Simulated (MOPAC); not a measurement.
# C8H10O (3,4-Dimethylphenol) at PM6-D3H4

Aim: the adiabatic ionisation energy of C8H10O (3,4-Dimethylphenol) at PM6-D3H4, from 2 runs. 

The results are computed with MOPAC 23.2.5.

9 further runs of the same task are left out: 9 set aside as unsound or not needed.

**What was measured.**

CRC Handbook of Chemistry and Physics quotes, for the gas at 298.15 K: heat of formation -37.6 kcal/mol.

The runs below are set against these values where they give the same quantity.

**1. The system as given**

C8H10O has 19 atoms, charge 0, and is taken as a singlet. As SMILES, `Cc1ccc(O)cc1C`. All atoms were displaced at random from a relaxed shape. The run starts from this shape.

Some bond lengths: C1–C2 1.509 Å, C2–C3 1.356 Å, C3–C4 1.413 Å, C4–C5 1.387 Å, C5–O6 1.363 Å, C5–C7 1.393 Å, C2–C8 1.420 Å, C7–C8 1.381 Å, C8–C9 1.476 Å, C1–H10 1.074 Å, C1–H11 1.091 Å, C1–H12 1.083 Å, C3–H13 1.083 Å, C4–H14 1.074 Å, O6–H15 0.993 Å, C7–H16 1.071 Å. Some angles: C1–C2–C3 120.4°, C1–C2–C8 119.6°, C3–C2–C8 120.0°, C2–C3–C4 121.2°, C3–C4–C5 118.8°, C4–C5–O6 122.1°, C4–C5–C7 120.1°, O6–C5–C7 117.8°, C5–C7–C8 120.9°, C2–C8–C7 118.9°.

**2. A structure relaxation at PM6-D3H4**

File c8h10o.mop:

```
PM6-D3H4 DISP BONDS CYCLES=300 GRADIENTS EF GNORM=0.01 AUX(PRECISION=9) THREADS=1
C8H10O optimise

C 2.035189 1 -1.070549 1 0.287522 1
C 0.827369 1 -0.273304 1 -0.141368 1
C 0.841900 1 0.422172 1 -1.305105 1
C -0.271094 1 1.192411 1 -1.711149 1
C -1.401338 1 1.209604 1 -0.907938 1
O -2.520450 1 1.910218 1 -1.247834 1
C -1.428098 1 0.475160 1 0.275216 1
C -0.341350 1 -0.282382 1 0.664979 1
C -0.379952 1 -1.043746 1 1.928728 1
H 2.823055 1 -0.945032 1 -0.432045 1
H 1.790575 1 -2.133159 1 0.311095 1
H 2.356172 1 -0.758416 1 1.273808 1
H 1.732404 1 0.446344 1 -1.920979 1
H -0.215485 1 1.755510 1 -2.623937 1
H -2.352446 1 2.388177 1 -2.101403 1
H -2.328746 1 0.479126 1 0.854757 1
H 0.364472 1 -0.693916 1 2.638285 1
H -0.204451 1 -2.105268 1 1.743112 1
H -1.371255 1 -0.969796 1 2.402649 1
```

The run is started by

```sh
$ mopac c8h10o.mop
```

c8h10o.out:

```text
MOPAC v23.2.5
PM6-D3H4 CALCULATION RESULTS
[...]
 *  GNORM      - EXIT WHEN GRADIENT NORM DROPS BELOW 0.010
[...]
           Empirical Formula: C8 H10 O  =    19 atoms
      MOLECULAR POINT GROUP   :   Cs
[...]
 CYCLE:     1 TIME:   0.023 TIME LEFT:  2.00D  GRAD.:    96.096 HEAT: -26.02350
[...]
 CYCLE:    73 TIME:   0.004 TIME LEFT:  2.00D  GRAD.:     0.030 HEAT: -30.71894
[...]
     SCF FIELD WAS ACHIEVED
[...]
                              SUM =        -30.71894 KCAL/MOL = FINAL HEAT OF FORMATION
          TOTAL ENERGY            =      -1407.34615 EV
          ELECTRONIC ENERGY       =      -6812.62645 EV
          CORE-CORE REPULSION     =       5405.28030 EV
          COSMO AREA              =        165.66 SQUARE ANGSTROMS
          COSMO VOLUME            =        163.57 CUBIC ANGSTROMS
          GRADIENT NORM           =          0.03011          =       0.00691 PER ATOM
          IONIZATION POTENTIAL    =          8.688721 EV
          HOMO LUMO ENERGIES (EV) =         -8.689  0.319
          NO. OF FILLED LEVELS    =         24
          MOLECULAR WEIGHT        =        122.1664         POINT GROUP:  Cs
[...]
                             CARTESIAN COORDINATES
   1    C        2.036076233    -1.080200740     0.275114410
   2    C        0.830797568    -0.287475543    -0.129975115
   3    C        0.855890685     0.450994330    -1.318773474
   4    C       -0.246119357     1.204870066    -1.735857739
   5    C       -1.384009919     1.199676681    -0.924041478
   6    O       -2.526521966     1.904152391    -1.233529015
   7    C       -1.447907382     0.471346790     0.273836082
   8    C       -0.338003034    -0.276387910     0.674584459
   9    C       -0.401138063    -1.054791473     1.952009143
  10    H        2.869450939    -0.949320267    -0.451891446
  11    H        1.776681846    -2.164035070     0.320244757
  12    H        2.390659343    -0.745374355     1.278036097
  13    H        1.750644157     0.444945119    -1.942169272
[...]
              NET ATOMIC CHARGES AND DIPOLE CONTRIBUTIONS
  ATOM NO.   TYPE          CHARGE      No. of ELECS.   s-Pop       p-Pop
    1          C          -0.452767        4.4528     1.08586     3.36691
    2          C          -0.082568        4.0826     1.08890     2.99367
    3          C          -0.053480        4.0535     1.10376     2.94972
    4          C          -0.380588        4.3806     1.10532     3.27527
    5          C           0.345832        3.6542     1.07749     2.57668
    6          O          -0.480760        6.4808     1.80605     4.67471
    7          C          -0.346732        4.3467     1.10704     3.23969
    8          C           0.159528        3.8405     1.08918     2.75129
    9          C          -0.497845        4.4978     1.09129     3.40656
   10          H           0.154318        0.8457     0.84568
   11          H           0.158771        0.8412     0.84123
   12          H           0.158724        0.8413     0.84128
[...]
 DIPOLE           X         Y         Z       TOTAL
 POINT-CHG.     1.609    -0.855     0.218     1.835
 HYBRID        -0.208     0.345    -0.398     0.566
 SUM            1.400    -0.511    -0.180     1.502
[...]
 * JOB ENDED NORMALLY *
[...]
```

Run time: 0.54 s. Hardware: 1 thread of AMD EPYC 7R43 (Zen 3), shared host.

The path in brief:

```csv
step,energy from the first frame kept (eV),largest force (eV/Å)
0,0.0000,2.0588
3,-0.1644,1.0467
6,-0.1941,0.2579
9,-0.1992,0.1880
12,-0.2015,0.1162
15,-0.2026,0.0928
18,-0.2032,0.0570
21,-0.2034,0.0427
24,-0.2035,0.0174
27,-0.2035,0.0115
30,-0.2036,0.0036
33,-0.2036,0.0039
36,-0.2036,0.0032
39,-0.2036,0.0021
42,-0.2036,0.0020
45,-0.2036,0.0010
48,-0.2036,0.0015
51,-0.2036,0.0013
54,-0.2036,0.0010
57,-0.2036,0.0004
60,-0.2036,0.0008
63,-0.2036,0.0006
66,-0.2033,0.0339
69,-0.2036,0.0005
72,-0.2036,0.0006
```

After the run. Some bond lengths: C1–C2 1.498 Å, C2–C3 1.400 Å, C3–C4 1.399 Å, C4–C5 1.398 Å, C5–O6 1.377 Å, C5–C7 1.403 Å, C2–C8 1.419 Å, C7–C8 1.397 Å, C8–C9 1.497 Å, C1–H10 1.114 Å, C1–H11 1.115 Å, C1–H12 1.115 Å, C3–H13 1.091 Å, C4–H14 1.084 Å, O6–H15 0.986 Å, C7–H16 1.087 Å. Some angles: C1–C2–C3 119.6°, C1–C2–C8 120.9°, C3–C2–C8 119.5°, C2–C3–C4 121.6°, C3–C4–C5 117.8°, C4–C5–O6 122.9°, C4–C5–C7 122.3°, O6–C5–C7 114.8°, C5–C7–C8 119.1°, C2–C8–C7 119.7°.

**3. The doublet cation: a geometry optimisation at PM6-D3H4**

File calc.mop:

```
PM6-D3H4 DISP UHF CHARGE=1 CYCLES=300 DOUBLET GNORM=0.05 AUX(PRECISION=6) T=10M THREADS=1
C8H10O

C      2.036076 1    -1.080201 1     0.275114 1
C      0.830798 1    -0.287476 1    -0.129975 1
C      0.855891 1     0.450994 1    -1.318773 1
C     -0.246119 1     1.204870 1    -1.735858 1
C     -1.384010 1     1.199677 1    -0.924041 1
O     -2.526522 1     1.904152 1    -1.233529 1
C     -1.447907 1     0.471347 1     0.273836 1
C     -0.338003 1    -0.276388 1     0.674584 1
C     -0.401138 1    -1.054791 1     1.952009 1
H      2.869451 1    -0.949320 1    -0.451891 1
H      1.776682 1    -2.164035 1     0.320245 1
H      2.390659 1    -0.745374 1     1.278036 1
H      1.750644 1     0.444945 1    -1.942169 1
H     -0.207384 1     1.769858 1    -2.659581 1
H     -2.441251 1     2.400184 1    -2.081239 1
H     -2.361710 1     0.506843 1     0.862074 1
H      0.370219 1    -0.673473 1     2.662664 1
H     -0.207022 1    -2.134316 1     1.747805 1
H     -1.401063 1    -0.962971 1     2.435216 1
```

The run is started by

```sh
$ mopac calc.mop
```

calc.out (excerpt; [...] marks lines left out):

```text
MOPAC v23.2.5
PM6-D3H4 CALCULATION RESULTS
[...]
 *  GNORM      - EXIT WHEN GRADIENT NORM DROPS BELOW 0.050
[...]
           Empirical Formula: C8 H10 O  =    19 atoms
      MOLECULAR POINT GROUP   :   Cs
[...]
 CYCLE:     1 TIME:   0.023 TIME LEFT: 10.00M  GRAD.:   154.664 HEAT:  158.6396
[...]
 CYCLE:    37 TIME:   0.004 TIME LEFT:  9.99M  GRAD.:     0.039 HEAT:  152.8056
[...]
     SCF FIELD WAS ACHIEVED
[...]
                              SUM =        152.80556 KCAL/MOL = FINAL HEAT OF FORMATION
          TOTAL ENERGY            =      -1399.38554 EV
          ELECTRONIC ENERGY       =      -6789.72896 EV
          CORE-CORE REPULSION     =       5390.34341 EV
          COSMO AREA              =        166.23 SQUARE ANGSTROMS
          COSMO VOLUME            =        164.32 CUBIC ANGSTROMS
          GRADIENT NORM           =          0.03944          =       0.00905 PER ATOM
          IONIZATION POTENTIAL    =         14.188786 EV
          ALPHA SOMO LUMO (EV)    =        -14.189 -5.472
          BETA  SOMO LUMO (EV)    =        -14.938 -7.235
          NO. OF ALPHA ELECTRONS  =         24
          NO. OF BETA  ELECTRONS  =         23
          MOLECULAR WEIGHT        =        122.1664         POINT GROUP:  Cs
[...]
                             CARTESIAN COORDINATES
[...]
              NET ATOMIC CHARGES AND DIPOLE CONTRIBUTIONS
  ATOM NO.   TYPE          CHARGE      No. of ELECS.   s-Pop       p-Pop
    1          C          -0.524545        4.5245     1.09374     3.43081
    2          C           0.134916        3.8651     1.13151     2.73358
    3          C          -0.075994        4.0760     1.12231     2.95368
    4          C          -0.278871        4.2789     1.12859     3.15028
    5          C           0.439234        3.5608     1.11332     2.44745
    6          O          -0.281598        6.2816     1.80492     4.47668
    7          C          -0.349629        4.3496     1.11944     3.23019
    8          C           0.215242        3.7848     1.10922     2.67554
    9          C          -0.526156        4.5262     1.09458     3.43158
   10          H           0.202632        0.7974     0.79737
   11          H           0.215662        0.7843     0.78434
   12          H           0.214564        0.7854     0.78544
[...]
                    (S**2)  =    0.823127
[...]
 * JOB ENDED NORMALLY *
[...]
```

Run time: 0.4 s. Hardware: 1 thread of AMD EPYC 7R43 (Zen 3), shared host.

The path in brief:

```csv
step,energy from the first frame kept (eV),largest force (eV/Å)
0,0.0000,3.5391
2,-0.2281,0.8445
4,-0.2389,0.7388
6,-0.2435,0.3937
8,-0.2515,0.1308
10,-0.2523,0.0670
12,-0.2526,0.0725
14,-0.2525,0.1522
16,-0.2528,0.0503
18,-0.2529,0.0319
20,-0.2529,0.0219
22,-0.2530,0.0085
24,-0.2530,0.0076
26,-0.2530,0.0036
28,-0.2530,0.0019
30,-0.2530,0.0014
32,-0.2530,0.0017
34,-0.2530,0.0012
36,-0.2530,0.0007
```

After the run. Some bond lengths: C1–C2 1.470 Å, C2–C3 1.436 Å, C3–C4 1.368 Å, C4–C5 1.445 Å, C5–O6 1.321 Å, C5–C7 1.428 Å, C2–C8 1.465 Å, C7–C8 1.376 Å, C8–C9 1.482 Å, C1–H10 1.121 Å, C1–H11 1.127 Å, C1–H12 1.126 Å, C3–H13 1.102 Å, C4–H14 1.096 Å, O6–H15 1.020 Å, C7–H16 1.101 Å. Some angles: C1–C2–C3 119.7°, C1–C2–C8 121.1°, C3–C2–C8 119.2°, C2–C3–C4 121.8°, C3–C4–C5 118.5°, C4–C5–O6 124.0°, C4–C5–C7 121.0°, O6–C5–C7 115.0°, C5–C7–C8 120.6°, C2–C8–C7 119.0°.

**4. Outcome**

At PM6-D3H4:

| quantity | value |
| --- | --- |
| run 1, PM6-D3H4: total energy at the end | -51.71902 Eh |
| run 1, PM6-D3H4: dipole moment | 1.50 D |
| run 1, PM6-D3H4: HOMO energy | -8.69 eV |
| run 1, PM6-D3H4: LUMO energy | 0.32 eV |
| run 1, PM6-D3H4: HOMO–LUMO gap | 9.01 eV |
| run 1, PM6-D3H4: dispersion energy | -9.97 kJ/mol |
| run 1, PM6-D3H4: heat of formation | -30.7 kcal/mol |
| doublet cation: total energy at the end | -51.42647 Eh |
| doublet cation: HOMO energy (over α and β) | -14.19 eV |
| doublet cation: LUMO energy (over α and β) | -7.24 eV |
| doublet cation: dispersion energy | -9.93 kJ/mol |
| doublet cation: heat of formation | 152.8 kcal/mol |
| doublet cation: ⟨S²⟩ | 0.823 |
| adiabatic ionisation energy (to the doublet cation, no zero-point term) | 7.958 eV |

What this shows: The adiabatic ionisation energy (to the doublet cation, no zero-point term) is 7.96 eV (768 kJ/mol). The optimisation (run 1, PM6-D3H4) took 72 steps and changed the energy by -0.204 eV. The measured heat of formation at 298 K is -37.6 kcal/mol (CRC Handbook of Chemistry and Physics); the method is off by +6.9 kcal/mol. The optimisation (doublet cation) took 36 steps and changed the energy by -0.253 eV.
